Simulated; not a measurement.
# B₂F₄H₂S₂: a spread of methods and bases, part 2 of 2

Gaussian basis; the settings change from run to run. The steps go on from the part before.

## 9. B2PLYP/x2c-TZVPPall

This run has coordinates scaled by 0.96, finite nuclei, relativity set to none.

Input file in.yaml:

```yaml
crystal:
  periodic: [false, false, false]
  atoms:
    - {symbol: F, position_ang: [1.014735, -1.087332, 1.695083]}
    - {symbol: B, position_ang: [0.449329, -1.095249, 0.535487]}
    - {symbol: F, position_ang: [0.339341, -2.227383, -0.073268]}
    - {symbol: S, position_ang: [-1.282863, -0.220080, 0.627047]}
    - {symbol: B, position_ang: [-0.433926, 1.085170, -0.535015]}
    - {symbol: F, position_ang: [-0.324294, 2.218164, 0.072213]}
    - {symbol: F, position_ang: [-0.998672, 1.075644, -1.694923]}
    - {symbol: S, position_ang: [1.298670, 0.210886, -0.625134]}
    - {symbol: H, position_ang: [-1.030288, 0.418416, 1.719147]}
    - {symbol: H, position_ang: [1.047552, -0.427290, -1.717758]}
basis:
  gaussian: {orbitals: x2c-TZVPPall, nuclear_model: gaussian}
hamiltonian: {xc: {name: B2PLYP}, pseudopotentials: {relativity: none}}
output: {forces: true}
```

The run is started by

```console
$ dft run in.yaml --threads 4 --pin off --events-out ev --progress --plain --max-ram 11315MiB
```

The program printed:

```text
Functional definition: B2PLYP
  name "B2PLYP"
  cite "Grimme, J. Chem. Phys. 124, 034108 (2006) doi:10.1063/1.2148954"
  cite "Becke, Phys. Rev. A 38, 3098 (1988) doi:10.1103/PhysRevA.38.3098"
  cite "Lee, Yang & Parr, Phys. Rev. B 37, 785 (1988) doi:10.1103/PhysRevB.37.785"
  parameter a = 0.53
  parameter c = 0.27
  exchange = (1 - a)*b88_x + a*exact_x
  correlation = (1 - c)*lyp_c + c*(mp2_os + mp2_ss)
1911 factors; integrals over basis functions are off by at most 8.8e-4 eV
mean field evaluation 1: about -33894.4907 eV, gradient 5.4e1 eV
mean field evaluation 2: about -33894.7860 eV, gradient 5.4e1 eV
mean field evaluation 4: about -33898.9588 eV, gradient 2.8e0 eV
mean field evaluation 8: about -33898.9903 eV, gradient 9.0e-2 eV
mean field evaluation 16: about -33898.9903 eV, gradient 1.9e-5 eV
mean field -33898.99033689 eV, -1245.7649173198 hartree, gradient 2.1e-6 eV, S^2 0.000000; 0 other end points of the search recorded, 0 dependent functions left out
16 core orbitals not correlated: weight in the atoms' cores, before any rotation towards them, 1.000 or more for the frozen orbitals, at most 0.000 for the correlated occupied ones
reference -33898.99050843 eV, -1245.7649236239 hartree; 24, 24 occupied and 258, 258 virtual orbitals, 1911 factors
second order -50.51741147 eV of doubles, -0.00000000 eV of singles
the calculation of the forces begins
WARN: the results are in doubt because the basis set is contracted for relativity, which is off
Total energy: -33912.63020953 eV, -1246.2661733938 hartree
Atom 0 at     1.014735    -1.087332     1.695083 Å, force     1.467411    -0.025091     3.018171 eV/Å
Atom 1 at     0.449329    -1.095249     0.535487 Å, force    -0.519408     1.287324    -0.630417 eV/Å
Atom 2 at     0.339341    -2.227383    -0.073268 Å, force    -0.260283    -2.963824    -1.552256 eV/Å
Atom 3 at    -1.282863    -0.220080     0.627047 Å, force    -2.107984    -0.958460    -0.212701 eV/Å
Atom 4 at    -0.433926     1.085170    -0.535015 Å, force     0.522466    -1.284740     0.632367 eV/Å
Atom 5 at    -0.324294     2.218164     0.072213 Å, force     0.255913     2.965647     1.549699 eV/Å
Atom 6 at    -0.998672     1.075644    -1.694923 Å, force    -1.468876     0.019865    -3.017111 eV/Å
Atom 7 at     1.298670     0.210886    -0.625134 Å, force     2.108638     0.958660     0.212789 eV/Å
Atom 8 at    -1.030288     0.418416     1.719147 Å, force     0.189249     0.684787     1.238653 eV/Å
Atom 9 at     1.047552    -0.427290    -1.717758 Å, force    -0.187126    -0.684169    -1.239194 eV/Å
Dipole moment:     0.000033     0.000207     0.000447 e Å
In doubt: the basis set is contracted for relativity, which is off
```

It took 25 s on 4 threads of Arm Neoverse V2, shared host; peak memory 1.2 GiB.

Largest force 3.356 eV/Å, dipole 0.00 D. The log holds a warning on this run.

## 10. SPW92/6-31G*

Input file in.yaml:

```yaml
crystal:
  periodic: [false, false, false]
  atoms:
    - {symbol: F, position_ang: [1.057015, -1.132638, 1.765712]}
    - {symbol: B, position_ang: [0.468051, -1.140884, 0.557798]}
    - {symbol: F, position_ang: [0.353480, -2.320191, -0.076320]}
    - {symbol: S, position_ang: [-1.336315, -0.229250, 0.653173]}
    - {symbol: B, position_ang: [-0.452006, 1.130385, -0.557307]}
    - {symbol: F, position_ang: [-0.337806, 2.310588, 0.075222]}
    - {symbol: F, position_ang: [-1.040283, 1.120463, -1.765545]}
    - {symbol: S, position_ang: [1.352782, 0.219673, -0.651181]}
    - {symbol: H, position_ang: [-1.073217, 0.435850, 1.790779]}
    - {symbol: H, position_ang: [1.091200, -0.445094, -1.789332]}
basis:
  gaussian: {orbitals: "6-31G*"}
hamiltonian: {xc: {name: SPW92}}
output: {forces: true}
```

Same command.

The program printed:

```text
Functional definition: SPW92
  name "SPW92"
  cite "Dirac, Proc. Camb. Phil. Soc. 26, 376 (1930) doi:10.1017/S0305004100016108"
  cite "Slater, Phys. Rev. 81, 385 (1951) doi:10.1103/PhysRev.81.385"
  cite "Perdew & Wang, Phys. Rev. B 45, 13244 (1992) doi:10.1103/PhysRevB.45.13244"
  exchange = slater_x
  correlation = pw_c
1302 factors; their error is unknown
mean field evaluation 1: about -33768.1791 eV, gradient 4.7e1 eV
mean field evaluation 2: about -33761.2869 eV, gradient 8.5e1 eV
mean field evaluation 4: about -33771.4232 eV, gradient 1.6e0 eV
mean field evaluation 8: about -33771.4279 eV, gradient 4.3e-2 eV
mean field evaluation 16: about -33771.3373 eV, gradient 3.3e-5 eV
mean field -33771.33734579 eV, -1241.0737564231 hartree, gradient 3.3e-5 eV, S^2 0.000000; 0 other end points of the search recorded, 0 dependent functions left out
the calculation of the forces begins
reference -33771.33737322 eV, -1241.0737574312 hartree; 40, 40 occupied and 92, 92 virtual orbitals, 1302 factors
Total energy: -33771.33737322 eV, -1241.0737574312 hartree
Atom 0 at     1.057015    -1.132638     1.765712 Å, force    -0.116707     0.059727    -0.179556 eV/Å
Atom 1 at     0.468051    -1.140884     0.557798 Å, force     0.039305    -0.091753     0.044791 eV/Å
Atom 2 at     0.353480    -2.320191    -0.076320 Å, force     0.001677     0.217711     0.044591 eV/Å
Atom 3 at    -1.336315    -0.229250     0.653173 Å, force    -0.088081    -0.225724    -0.386925 eV/Å
Atom 4 at    -0.452006     1.130385    -0.557307 Å, force    -0.035645     0.093014    -0.045959 eV/Å
Atom 5 at    -0.337806     2.310588     0.075222 Å, force    -0.004073    -0.218186    -0.043192 eV/Å
Atom 6 at    -1.040283     1.120463    -1.765545 Å, force     0.114273    -0.060099     0.181012 eV/Å
Atom 7 at     1.352782     0.219673    -0.651181 Å, force     0.088559     0.225106     0.385439 eV/Å
Atom 8 at    -1.073217     0.435850     1.790779 Å, force     0.095792     0.236642     0.402974 eV/Å
Atom 9 at     1.091200    -0.445094    -1.789332 Å, force    -0.095101    -0.236437    -0.403176 eV/Å
Dipole moment:     0.000125     0.000191     0.000338 e Å
```

Run time: 0.85 s. Hardware: 4 threads of Arm Neoverse V2, shared host.

Largest force 0.477 eV/Å, dipole 0.00 D.

## 11. The runs in one table

```
              level  charge  multiplicity               geometry  functions  energy (eV)    time
      r2SCAN/STO-3G       0             1                 scaled         50   -33508.620   2.7 s
      B3LYP/cc-pVTZ       0             1                relaxed        276   -33937.965    23 s
      HF/cc-pVTZ-DK       0             1  relaxed, point charge        276   -33915.198   2.5 s
    B97M-V/def2-SVP       0             1                relaxed        130   -33905.931    40 s
   CAM-B3LYP/6-31G*       0             1                relaxed        132   -33926.700   2.6 s
     wB97/def2-SVPD       0             1                 shaken        202   -33913.349   9.5 s
 revPBE0/def2-TZVPD       0             1                relaxed        344   -33928.455    12 s
B2PLYP/x2c-TZVPPall       0             1                 scaled        298   -33912.630    25 s
       SPW92/6-31G*       0             1                relaxed        132   -33771.337  0.85 s
```

## 12. Summary of results

The summary covers parts 1 to 2.

```
                                         quantity                  value
                                             runs                      9
                                         quickest   SPW92/6-31G*, 0.85 s
                                          slowest  B97M-V/def2-SVP, 40 s
spread of total energies, same state and geometry               166.6 eV
                  dipole, same state and geometry         0.00 to 0.00 D
```

What this shows: B97M-V/def2-SVP took 46 times as long as SPW92/6-31G*. The jobs differ in tasks and options as well as level. The totals spread over 167 eV; they can't be compared across methods or bases. At the PBE0-D4/def2-TZVP geometry and in the same state, the sound runs without point charges leave forces up to 0.48 eV/Å (SPW92/6-31G*), against 4.0 eV/Å where the atoms were moved.
